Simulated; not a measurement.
# RbGe: a test of stability by relaxation, part 4 of 4

Aim: for RbGe, relax the cell and break the symmetry and see whether a relaxation comes back.

DFT PBE, scalar-relativistic, plane waves, PAW. Earlier steps stand in the parts before.

## 9. Single point of the disturbed structure

Contents of input.yaml:

```yaml
crystal:
  lattice:
    - [-0.0401031923, 3.701195344, 3.7487999775]
    - [3.7347373314, -0.006929729, 3.7156265143]
    - [3.7927479608, 3.7260325101, -0.0649403584]
  atoms:
    - { symbol: Rb, position: [0.0529166281, 0.0467216613, -0.0629067442], spin: 0.16 }
    - { symbol: Ge, position: [0.4470833719, 0.4532783387, 0.5629067442], spin: 1.83 }
basis:
  ecutwfc: 420
kpoints:
  mp_grid: { grid: [8, 8, 8] }
hamiltonian:
  xc: pbe
scf:
  occupations: { method: gaussian, width: 0.15 }
output:
  forces: true
  stress: true
  eigenvalues: true
  populations: true
magnetization:
  spin_polarized: true
```

Run with:

```sh
$ dft run input.yaml --threads 1 --pin off --max-ram 2560MiB --backend cpu --events-out ev --progress --plain --runs-dir out
```

Standard output:

```text
Warning: RAYON_NUM_THREADS=1 ignored (pool sized by the plan → 1); use --threads N
Engine: dft, aarch64-unknown-linux-gnu
Pseudopotentials: kind: paw
Pseudopotential: Rb, paw, valence charge 9, recommended cutoff 420 eV (normal), Rb.paw
Pseudopotential: Ge, paw, valence charge 14, recommended cutoff 420 eV (normal), Ge.paw
Functional definition: PBE
  parameter kappa = 0.804
  parameter beta = 0.06672455060314922
  exchange = pbe_x(kappa = kappa, mu = beta*pi^2/3)
  correlation = pbe_c(beta = beta)
Crystal: 2 atoms, lattice volume = 105.878 Å³
Basis set: ecut = 420 eV, 2071 PW (Γ), exchange–correlation on 72×72×72 points (8 copies of the dense FFT grid, shifted against one another)
Bands: 17, of which v1, the nominal top of the filled ones, is band 12 counted from 1 (11 counted from 0)
Symmetry: 1 space group operations
Space group: P1 (ITA 1), of the structure as read, at distance tolerance 4.7e-5 Å
Magnetic group: BNS 1.1 (UNI 1), of the structure as read, at distance tolerance 4.7e-5 Å
k-points: 260 of 512 (time reversal used)
Non-local potential: Rb, projectors of the file, l = 0: 3, l = 1: 2, l = 2: 2
Non-local potential: Ge, projectors of the file, l = 0: 2, l = 1: 2, l = 2: 3, l = 3: 1
PAW form: soft (Blöchl's): semilocal exchange-correlation on the pseudo side does not see the compensation charge
PAW one-centre angular grid: Rb, 110 points (default); XC on 64 Gauss nodes
PAW one-centre angular grid: Ge, 590 points (default); XC on 64 Gauss nodes
Initial density: superposition of atomic densities (chi_scale 0.1, normalization cell, long waves kept (reshape's long-wave potential 0.00 eV rms))
Starting moments: Σ|m| = 1.99 μB on 2 of 2 sites
Initial wavefunctions: pseudopotential atomic-orbital guess
Functional: x = pbe(κ = 0.804, μ = 0.2195149727645171), c = pbe(β = 0.06672455060314922)
SCF iter   1: F=—  HF=-7560.370130 eV  |F-HF|=—  |Δ(HF+E_count)|=         —  Δρ=8.85e-2 (↑8.85e-2 ↓7.24e-2)  dr2=1.33e0  dr2_m=6.20e0  M=0.668 μB ∫|m|=0.668 μB  β_m=0.30  ethr=3.10e-3  ⟨swp⟩=6.9  Hψ=52344  notcnv=0
preconditioner: auto → Kerker (q_TF=auto, 2.115 Å⁻¹)  [metal: Δε(μ)=0.004 eV  Ē_g=6.309 eV  σ=0.150 eV  W_gap=0.01  n_scr=14 (ndim 8)  ℏωp=8.1 eV  f_vac=0.000  D(μ)=4.00/eV (n_scr^D=26)]
spin=Collinear: Kerker preconditioning applied to the charge; magnetization (m = ρ↑ − ρ↓) channel mixes plain (no charge-response kernel on spin).
SCF iter   2: F=—  HF=-7560.364187 eV  |F-HF|=—  |Δ(HF+E_count)|=   5.94e-3  Δρ=6.13e-2 (↑6.13e-2 ↓5.21e-2)  dr2=7.13e-1  dr2_m=3.08e0  M=0.702 μB ∫|m|=0.702 μB  β_m=0.30  ethr=3.10e-3  ⟨swp⟩=2.5  Hψ=17543  notcnv=0  defer=40
SCF iter   3: F=—  HF=-7560.207081 eV  |F-HF|=—  |Δ(HF+E_count)|=   1.57e-1  Δρ=4.04e-2 (↑3.86e-2 ↓4.04e-2)  dr2=3.89e-2  dr2_m=1.51e0  M=0.818 μB ∫|m|=0.818 μB  β_m=0.30  ethr=3.10e-3  ⟨swp⟩=4.1  Hψ=20426  notcnv=0  defer=40
SCF iter   4: F=—  HF=-7560.252243 eV  |F-HF|=—  |Δ(HF+E_count)|=   4.52e-2  Δρ=2.78e-2 (↑2.77e-2 ↓2.78e-2)  dr2=1.30e-2  dr2_m=7.45e-1  M=0.878 μB ∫|m|=0.878 μB  β_m=0.30  ethr=1.69e-4  ⟨swp⟩=2.1  Hψ=17077  notcnv=0  defer=26
SCF iter   5: F=—  HF=-7560.290910 eV  |F-HF|=—  |Δ(HF+E_count)|=   3.87e-2  Δρ=1.99e-2 (↑1.99e-2 ↓1.92e-2)  dr2=4.68e-3  dr2_m=3.69e-1  M=0.935 μB ∫|m|=0.935 μB  β_m=0.30  ethr=5.63e-5  ⟨swp⟩=2.0  Hψ=14317  notcnv=0  defer=26
SCF iter   6: F=—  HF=-7560.307269 eV  |F-HF|=—  |Δ(HF+E_count)|=   1.64e-2  Δρ=1.38e-2 (↑1.37e-2 ↓1.38e-2)  dr2=1.26e-3  dr2_m=1.83e-1  M=0.982 μB ∫|m|=0.982 μB  β_m=0.30  ethr=2.03e-5  ⟨swp⟩=2.5  Hψ=15861  notcnv=0  defer=26
SCF iter   7: F=—  HF=-7560.319215 eV  |F-HF|=—  |Δ(HF+E_count)|=   1.19e-2  Δρ=9.70e-3 (↑9.68e-3 ↓9.70e-3)  dr2=5.13e-4  dr2_m=9.11e-2  M=1.028 μB ∫|m|=1.028 μB  β_m=0.30  ethr=5.47e-6  ⟨swp⟩=2.0  Hψ=14410  notcnv=0  defer=26
SCF iter   8: F=—  HF=-7560.326589 eV  |F-HF|=—  |Δ(HF+E_count)|=   7.37e-3  Δρ=6.91e-3 (↑6.91e-3 ↓6.80e-3)  dr2=1.05e-4  dr2_m=4.55e-2  M=1.071 μB ∫|m|=1.071 μB  β_m=1.00  ethr=2.23e-6  ⟨swp⟩=2.0  Hψ=14514  notcnv=0  defer=26
SCF iter   9: F=—  HF=-7560.324703 eV  |F-HF|=—  |Δ(HF+E_count)|=   1.89e-3  Δρ=1.33e-3 (↑1.33e-3 ↓1.04e-3)  dr2=6.73e-4  dr2_m=1.34e-3  M=1.221 μB ∫|m|=1.221 μB  β_m=1.00  ethr=4.55e-7  ⟨swp⟩=2.8  Hψ=15855  notcnv=0  defer=26
SCF iter  10: F=—  HF=-7560.339852 eV  |F-HF|=—  |Δ(HF+E_count)|=   1.51e-2  Δρ=1.43e-3 (↑1.43e-3 ↓9.66e-4)  dr2=1.68e-3  dr2_m=1.33e-3  M=1.371 μB ∫|m|=1.371 μB  β_m=1.00  ethr=4.55e-7  ⟨swp⟩=2.5  Hψ=15004  notcnv=0  defer=26
[... 1 line left out ...]
SCF iter  12: F=—  HF=-7560.362057 eV  |F-HF|=—  |Δ(HF+E_count)|=   1.11e-2  Δρ=2.28e-3 (↑2.28e-3 ↓1.19e-3)  dr2=9.32e-3  dr2_m=2.58e-3  M=1.747 μB ∫|m|=1.747 μB  β_m=1.00  ethr=4.55e-7  ⟨swp⟩=2.2  Hψ=14713  notcnv=0  defer=26
SCF iter  13: F=—  HF=-7560.377086 eV  |F-HF|=—  |Δ(HF+E_count)|=   1.50e-2  Δρ=3.08e-3 (↑3.08e-3 ↓1.44e-3)  dr2=2.10e-2  dr2_m=4.16e-3  M=2.004 μB ∫|m|=2.004 μB  β_m=1.00  ethr=4.55e-7  ⟨swp⟩=2.5  Hψ=15331  notcnv=0  defer=27
SCF iter  14: F=—  HF=-7560.398634 eV  |F-HF|=—  |Δ(HF+E_count)|=   2.15e-2  Δρ=3.94e-3 (↑3.94e-3 ↓1.65e-3)  dr2=4.08e-2  dr2_m=6.01e-3  M=2.302 μB ∫|m|=2.302 μB  β_m=1.00  ethr=4.55e-7  ⟨swp⟩=2.5  Hψ=15319  notcnv=0  defer=27
SCF iter  15: F=—  HF=-7560.426316 eV  |F-HF|=—  |Δ(HF+E_count)|=   2.77e-2  Δρ=4.73e-3 (↑4.73e-3 ↓1.70e-3)  dr2=8.00e-2  dr2_m=6.59e-3  M=2.581 μB ∫|m|=2.581 μB  β_m=1.00  ethr=4.55e-7  ⟨swp⟩=3.0  Hψ=17100  notcnv=0  defer=38
SCF iter  16: F=—  HF=-7560.444967 eV  |F-HF|=—  |Δ(HF+E_count)|=   1.87e-2  Δρ=4.53e-3 (↑4.53e-3 ↓1.68e-3)  dr2=1.01e-1  dr2_m=4.00e-3  M=2.754 μB ∫|m|=2.754 μB  β_m=1.00  ethr=4.55e-7  ⟨swp⟩=3.0  Hψ=16951  notcnv=0  defer=92
SCF iter  17: F=—  HF=-7560.448686 eV  |F-HF|=—  |Δ(HF+E_count)|=   3.72e-3  Δρ=3.97e-3 (↑3.97e-3 ↓1.83e-3)  dr2=1.00e-1  dr2_m=1.89e-3  M=2.824 μB ∫|m|=2.824 μB  β_m=0.30  ethr=4.55e-7  ⟨swp⟩=2.4  Hψ=15391  notcnv=0  defer=109
Mixer restart at iter 17: flushing history
spin-set hold released at iteration 17 (site moments' squared step at or under half its running peak, from the soft ceiling on): the magnetisation degrees of freedom join the quasi-Newton model from the next iteration; the mixer history was flushed
SCF iter  18: F=—  HF=-7560.439733 eV  |F-HF|=—  |Δ(HF+E_count)|=   8.95e-3  Δρ=3.06e-3 (↑3.06e-3 ↓1.63e-3)  dr2=6.92e-2  dr2_m=8.92e-4  M=2.828 μB ∫|m|=2.828 μB  β_m=0.53  ethr=4.55e-7  ⟨swp⟩=2.8  Hψ=16868  notcnv=0  defer=192
SCF iter  19: F=—  HF=-7560.423560 eV  |F-HF|=—  |Δ(HF+E_count)|=   1.62e-2  Δρ=9.45e-4 (↑6.58e-4 ↓9.45e-4)  dr2=6.66e-3  dr2_m=9.78e-5  M=2.816 μB ∫|m|=2.816 μB  β_m=0.59  ethr=4.55e-7  ⟨swp⟩=4.0  Hψ=22708  notcnv=0  defer=228
SCF iter  20: F=—  HF=-7560.424469 eV  |F-HF|=—  |Δ(HF+E_count)|=   9.09e-4  Δρ=7.56e-4 (↑7.56e-4 ↓5.61e-4)  dr2=7.32e-4  dr2_m=2.80e-4  M=2.790 μB ∫|m|=2.790 μB  β_m=0.80  ethr=4.55e-7  ⟨swp⟩=3.0  Hψ=20696  notcnv=0  defer=397
Error: SIGTERM received: cancelled by the caller after 20 completed SCF iterations
```

Wall time 2.8 min (1 thread of Arm Neoverse V1, shared host).

The run hit its time limit, so its numbers aren't used.

## 10. Summary of results

This closing draws on all 4 parts. Changes of volume or cell count from the first structure of part 1.

| quantity | value |
| --- | --- |
| relaxed cell (conventional) | a = 7.499 Å, b = 7.499 Å, c = 7.499 Å, α = 90.00°, β = 90.00°, γ = 90.00° |
| space group (0.01 Å) | Fm-3m (No. 225) |
| volume | 52.72 Å³/atom |
| formation energy (elements from runs with the same settings, not shown) | +0.81 eV/atom |
| total moment | 2.72 μB/cell |
| all atoms moved at random, sigma 0.4 A a component, cell strained at random, sigma 0.01 | timeout |
| step 4, run with occupations.method fermi_dirac, occupations.width 0.3, n_extra_bands 0 (against step 3) | refused |

The relaxed volume is 13.7 % larger than at the start. This part did not finish, so it gives no result.
